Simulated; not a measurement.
# C2H4GeN radical: single points with varied inputs, part 2 of 2

Gaussian basis; the settings change from run to run. Earlier steps stand in the parts before.

## 6. wB97M-V/aug-cc-pVDZ

The input, in.yaml:

```yaml
crystal:
  periodic: [false, false, false]
  atoms:
    - {symbol: C, position_ang: [-0.712256, 0.924824, -0.377485]}
    - {symbol: Ge, position_ang: [-0.106764, -0.452545, 0.863111]}
    - {symbol: C, position_ang: [1.645742, -1.029368, 0.322460]}
    - {symbol: N, position_ang: [2.730593, -1.326082, 0.062452]}
    - {symbol: H, position_ang: [-1.703333, 1.272620, -0.088174]}
    - {symbol: H, position_ang: [-0.016702, 1.762857, -0.368748]}
    - {symbol: H, position_ang: [-0.754771, 0.503518, -1.384014]}
    - {symbol: H, position_ang: [-0.990210, -1.713125, 0.914699]}
basis:
  gaussian: {orbitals: aug-cc-pVDZ}
magnetization: {spin_polarized: true, initial_magnetization: 1}
hamiltonian: {xc: {name: wB97M-V}}
```

Launch:

```console
dft run in.yaml --threads 4 --pin off --events-out ev --progress --plain --max-ram 10444MiB
```

Output (excerpt; [...] marks lines left out):

```text
Functional definition: wB97M-V
  name "wB97M-V"
  cite "Mardirossian & Head-Gordon, J. Chem. Phys. 144, 214110 (2016) doi:10.1063/1.4952647"
  cite "Becke, J. Chem. Phys. 107, 8554 (1997) doi:10.1063/1.475007"
  cite "Vydrov & Van Voorhis, J. Chem. Phys. 133, 244103 (2010) doi:10.1063/1.3521275"
  # Of w^i u^j: cxij and so on, Table III.
[...]
  gx(w, u) = 1 - cx + cx01*u + cx10*w
  gss(w, u) = css00 + css04*u^4 + css10*w + css20*w^2 + css43*w^4*u^3
  gos(w, u) = cos00 + cos10*w + (cos20 + cos21*u)*w^2 + (cos60 + cos61*u)*w^6
[...]
      + integral(e_c_pw_mod_opposite_spin*gos(b97_w_opposite, b97_u_opposite)) + vv10(b, c)
1412 factors; their error is unknown
586 factors; integrals over basis functions are off by at most 5.7e-6 eV
[...]
mean field -60140.88412631 eV, -2210.1367266866 hartree, gradient 5.3e-5 eV, S^2 0.752580; 0 other end points of the search recorded, 0 dependent functions left out
reference -60140.88421997 eV, -2210.1367301286 hartree; 28, 27 occupied and 113, 114 virtual orbitals, 1412 factors
Total energy: -60140.88421997 eV, -2210.1367301286 hartree
```

Run time: 8.5 s. Hardware: 4 threads of AMD EPYC 7B13, shared host; peak memory 0.83 GiB.

⟨S²⟩ 0.753.

## 7. MP2/cc-pVTZ-DK

Options: finite nuclei.

Changes to in.yaml since step 6:

```diff
@@ -12,4 +12,5 @@
 basis:
-  gaussian: {orbitals: aug-cc-pVDZ}
+  gaussian: {orbitals: cc-pVTZ-DK, nuclear_model: gaussian}
 magnetization: {spin_polarized: true, initial_magnetization: 1}
-hamiltonian: {xc: {name: wB97M-V}}
+hamiltonian: {xc: {name: HF}}
+correlation: {method: mp2}
```

Same command.

Output:

```text
Functional definition: HF
  name "HF"
  cite "Fock, Z. Phys. 61, 126 (1930) doi:10.1007/BF01340294"
  parent pbe
  exchange = exact_x
  correlation = 0
1115 factors; integrals over basis functions are off by at most 1.0e-3 eV
mean field evaluation 1: about -60668.4587 eV, gradient 2.7e1 eV
mean field evaluation 2: about -60668.4646 eV, gradient 2.7e1 eV
mean field evaluation 4: about -60672.5721 eV, gradient 4.3e0 eV
mean field evaluation 8: about -60672.7417 eV, gradient 2.7e-1 eV
mean field evaluation 16: about -60672.3852 eV, gradient 2.4e0 eV
mean field -60672.74937336 eV, -2229.6824140044 hartree, gradient 4.7e-6 eV, S^2 0.790674; 2 other end points of the search recorded, 0 dependent functions left out
12 core orbitals not correlated: weight in the atoms' cores, before any rotation towards them, 1.000 or more for the frozen orbitals, at most 0.000 for the correlated occupied ones
reference -60672.74937336 eV, -2229.6824140044 hartree; 16, 15 occupied and 161, 162 virtual orbitals, 1115 factors
second order -18.78378335 eV of doubles, -0.00000000 eV of singles
Total energy: -60691.53315671 eV, -2230.3727053102 hartree
Relativity: scalar
```

It took 4.1 s on 4 threads of AMD EPYC 7B13, shared host; peak memory 0.48 GiB.

⟨S²⟩ 0.791.

## 8. LC-wPBE/aug-cc-pVTZ

This run has restricted open-shell orbitals, the search for lower states set to off.

Changes to in.yaml since step 7:

```diff
@@ -12,5 +12,5 @@
 basis:
-  gaussian: {orbitals: cc-pVTZ-DK, nuclear_model: gaussian}
-magnetization: {spin_polarized: true, initial_magnetization: 1}
-hamiltonian: {xc: {name: HF}}
-correlation: {method: mp2}
+  gaussian: {orbitals: aug-cc-pVTZ}
+magnetization: {spin_polarized: false, initial_magnetization: 1}
+hamiltonian: {xc: {name: LC-wPBE}}
+scf: {lower_state_search: off}
```

The command is unchanged.

Output (excerpt; [...] marks lines left out):

```text
Functional definition: LC-wPBE
  name "LC-wPBE"
  cite "Vydrov & Scuseria, J. Chem. Phys. 125, 234109 (2006) doi:10.1063/1.2409292"
  cite "Heyd & Scuseria, J. Chem. Phys. 120, 7274 (2004) doi:10.1063/1.1668634"
  cite "Ernzerhof & Perdew, J. Chem. Phys. 109, 3313 (1998) doi:10.1063/1.476928"
  cite "Perdew, Burke & Ernzerhof, Phys. Rev. Lett. 77, 3865 (1996) doi:10.1103/PhysRevLett.77.3865"
  parent pbe
[...]
1290 factors; their error is unknown
631 factors; integrals over basis functions are off by at most 3.7e-5 eV
[...]
mean field -60138.23609307 eV, -2210.0394132598 hartree, gradient 5.2e-6 eV, S^2 0.750000; 0 other end points of the search recorded, 0 dependent functions left out
reference -60138.23609308 eV, -2210.0394132602 hartree; 28, 27 occupied and 261, 262 virtual orbitals, 1290 factors
Total energy: -60138.23609308 eV, -2210.0394132602 hartree
Checks for a lower state left out: stability, starts, cluster_reference, orbital_swaps, neighbouring_geometries, increment
```

Run time: 3.3 s. Hardware: 4 threads of AMD EPYC 7B13, shared host; peak memory 0.7 GiB.

## 9. LC-wPBE/aug-cc-pVDZ

Options: atoms shaken by 0.15 Å, high accuracy, the search for lower states set to off.

The input, in.yaml:

```yaml
crystal:
  periodic: [false, false, false]
  atoms:
    - {symbol: C, position_ang: [-0.681385, 1.118711, -0.336231]}
    - {symbol: Ge, position_ang: [-0.086544, -0.678728, 0.819003]}
    - {symbol: C, position_ang: [1.712705, -1.058719, 0.333769]}
    - {symbol: N, position_ang: [2.636411, -1.448157, 0.198929]}
    - {symbol: H, position_ang: [-1.545834, 1.311675, -0.149633]}
    - {symbol: H, position_ang: [0.125268, 1.455708, -0.573943]}
    - {symbol: H, position_ang: [-0.871663, 0.549353, -1.556637]}
    - {symbol: H, position_ang: [-0.953879, -1.765856, 1.195330]}
basis:
  gaussian: {orbitals: aug-cc-pVDZ}
magnetization: {spin_polarized: true, initial_magnetization: 1}
hamiltonian: {xc: {name: LC-wPBE}}
accuracy: high
scf: {lower_state_search: off}
output: {forces: true}
```

The command is unchanged.

Output (excerpt; [...] marks lines left out):

```text
Functional definition: LC-wPBE
  name "LC-wPBE"
  cite "Vydrov & Scuseria, J. Chem. Phys. 125, 234109 (2006) doi:10.1063/1.2409292"
  cite "Heyd & Scuseria, J. Chem. Phys. 120, 7274 (2004) doi:10.1063/1.1668634"
  cite "Ernzerhof & Perdew, J. Chem. Phys. 109, 3313 (1998) doi:10.1063/1.476928"
  cite "Perdew, Burke & Ernzerhof, Phys. Rev. Lett. 77, 3865 (1996) doi:10.1103/PhysRevLett.77.3865"
  parent pbe
[...]
2731 factors; integrals over basis functions are off by at most 4.4e-9 eV
829 factors; integrals over basis functions are off by at most 2.4e-9 eV
[...]
mean field -60129.58822243 eV, -2209.7216098757 hartree, gradient 3.8e-8 eV, S^2 0.754744; 0 other end points of the search recorded, 0 dependent functions left out
[...]
reference -60129.58822244 eV, -2209.7216098758 hartree; 28, 27 occupied and 113, 114 virtual orbitals, 2731 factors
Total energy: -60129.58822244 eV, -2209.7216098758 hartree
Atom 0 at    -0.681385     1.118711    -0.336231 Å, force     0.885835   -13.732824    -3.388927 eV/Å
Atom 1 at    -0.086544    -0.678728     0.819003 Å, force     0.445752     4.526130    -1.095116 eV/Å
Atom 2 at     1.712705    -1.058719     0.333769 Å, force   -27.663017    10.552952     4.059278 eV/Å
Atom 3 at     2.636411    -1.448157     0.198929 Å, force    27.530296   -11.155067    -4.126507 eV/Å
Atom 4 at    -1.545834     1.311675    -0.149633 Å, force   -10.377319     3.996358     2.942879 eV/Å
Atom 5 at     0.125268     1.455708    -0.573943 Å, force     9.703353     5.958290    -1.939722 eV/Å
Atom 6 at    -0.871663     0.549353    -1.556637 Å, force     0.388969     1.343600     3.600841 eV/Å
Atom 7 at    -0.953879    -1.765856     1.195330 Å, force    -0.913868    -1.489439    -0.052726 eV/Å
Dipole moment:    -0.792841     0.226470     0.005288 e Å
Checks for a lower state left out: stability, starts, cluster_reference, orbital_swaps, neighbouring_geometries, increment
```

Run time: 7 s. Hardware: 4 threads of AMD EPYC 7B13, shared host; peak memory 0.57 GiB.

Largest force 29.990 eV/Å, dipole 3.96 D, ⟨S²⟩ 0.755.

## 10. revPBE0/cc-pVDZ

Options: a grid of angular degree 23, D3(BJ) dispersion.

The input, in.yaml:

```yaml
crystal:
  periodic: [false, false, false]
  atoms:
    - {symbol: C, position_ang: [-0.712256, 0.924824, -0.377485]}
    - {symbol: Ge, position_ang: [-0.106764, -0.452545, 0.863111]}
    - {symbol: C, position_ang: [1.645742, -1.029368, 0.322460]}
    - {symbol: N, position_ang: [2.730593, -1.326082, 0.062452]}
    - {symbol: H, position_ang: [-1.703333, 1.272620, -0.088174]}
    - {symbol: H, position_ang: [-0.016702, 1.762857, -0.368748]}
    - {symbol: H, position_ang: [-0.754771, 0.503518, -1.384014]}
    - {symbol: H, position_ang: [-0.990210, -1.713125, 0.914699]}
basis:
  gaussian: {orbitals: cc-pVDZ, final_grid: {core_spheres: 8, valence_spheres: 7, degree: 23}}
magnetization: {spin_polarized: true, initial_magnetization: 1}
hamiltonian: {xc: {name: revPBE0}, dispersion: d3bj}
output: {forces: true}
```

Same command.

Output (excerpt; [...] marks lines left out):

```text
Functional definition: revPBE0
  name "revPBE0"
  cite "Zhang & Yang, Phys. Rev. Lett. 80, 890 (1998) doi:10.1103/PhysRevLett.80.890"
  cite "Adamo & Barone, J. Chem. Phys. 110, 6158 (1999) doi:10.1063/1.478522"
  cite "Perdew, Burke & Ernzerhof, Phys. Rev. Lett. 77, 3865 (1996) doi:10.1103/PhysRevLett.77.3865"
[...]
902 factors; integrals over basis functions are off by at most 9.5e-4 eV
[...]
mean field -60139.74141536 eV, -2210.0947328337 hartree, gradient 5.9e-5 eV, S^2 0.753427; 0 other end points of the search recorded, 0 dependent functions left out
[...]
reference -60139.74144659 eV, -2210.0947339813 hartree; 28, 27 occupied and 61, 62 virtual orbitals, 902 factors
Total energy: -60140.07699720 eV, -2210.1070652389 hartree
Atom 0 at    -0.712256     0.924824    -0.377485 Å, force     0.036261    -0.122976     0.095074 eV/Å
Atom 1 at    -0.106764    -0.452545     0.863111 Å, force    -0.067714     0.032964     0.167267 eV/Å
Atom 2 at     1.645742    -1.029368     0.322460 Å, force    -1.293200     0.345792     0.298037 eV/Å
Atom 3 at     2.730593    -1.326082     0.062452 Å, force     1.470081    -0.400838    -0.357188 eV/Å
Atom 4 at    -1.703333     1.272620    -0.088174 Å, force    -0.298559     0.104553     0.088721 eV/Å
Atom 5 at    -0.016702     1.762857    -0.368748 Å, force     0.218388     0.241225     0.008582 eV/Å
Atom 6 at    -0.754771     0.503518    -1.384014 Å, force    -0.008080    -0.129305    -0.291030 eV/Å
Atom 7 at    -0.990210    -1.713125     0.914699 Å, force    -0.057176    -0.071415    -0.009463 eV/Å
Dipole moment:    -0.775938     0.364733     0.047852 e Å
```

It took 1.2 s on 4 threads of AMD EPYC 7B13, shared host.

Largest force 1.565 eV/Å, dipole 4.12 D, ⟨S²⟩ 0.753.

## 11. All runs side by side

| level | charge | multiplicity | geometry | functions | energy (eV) | time |
| --- | --- | --- | --- | --- | --- | --- |
| PBE0-DH/def2-SVP | 1 | 1 | shaken | 94 | -60110.824 | 0.85 s |
| CAM-B3LYP/x2c-TZVPPall | 0 | 2 | relaxed, point charge | 197 | -59891.956 | 2.9 s |
| r2SCANh/cc-pVTZ-DK | 0 | 2 | relaxed, point charge | 189 | -60739.564 | 15 s |
| SPW92/aug-cc-pVDZ | 0 | 2 | scaled | 141 | -60026.248 | 3.4 s |
| wB97M-V/aug-cc-pVDZ | 0 | 2 | relaxed | 141 | -60140.884 | 8.5 s |
| MP2/cc-pVTZ-DK | 0 | 2 | relaxed | 189 | -60691.533 | 4.1 s |
| LC-wPBE/aug-cc-pVTZ | 0 | 2 | relaxed | 289 | -60138.236 | 3.3 s |
| LC-wPBE/aug-cc-pVDZ | 0 | 2 | shaken | 141 | -60129.588 | 7 s |
| revPBE0/cc-pVDZ | 0 | 2 | relaxed | 89 | -60140.077 | 1.2 s |

## 12. Summary of results

This closing draws on all 2 parts.

| quantity | value |
| --- | --- |
| runs | 9 |
| quickest | PBE0-DH/def2-SVP, 0.85 s |
| slowest | r2SCANh/cc-pVTZ-DK, 15 s |
| spread of total energies, same state and geometry | 553.3 eV |

r2SCANh/cc-pVTZ-DK took 18 times as long as PBE0-DH/def2-SVP. The jobs differ in tasks and options as well as level. The totals spread over 553 eV; they can't be compared across methods or bases. At the PBE0-D4/def2-TZVP geometry and in the same state, runs without warnings or point charges leave forces up to 1.57 eV/Å (revPBE0/cc-pVDZ), against 30.0 eV/Å where the atoms were moved.
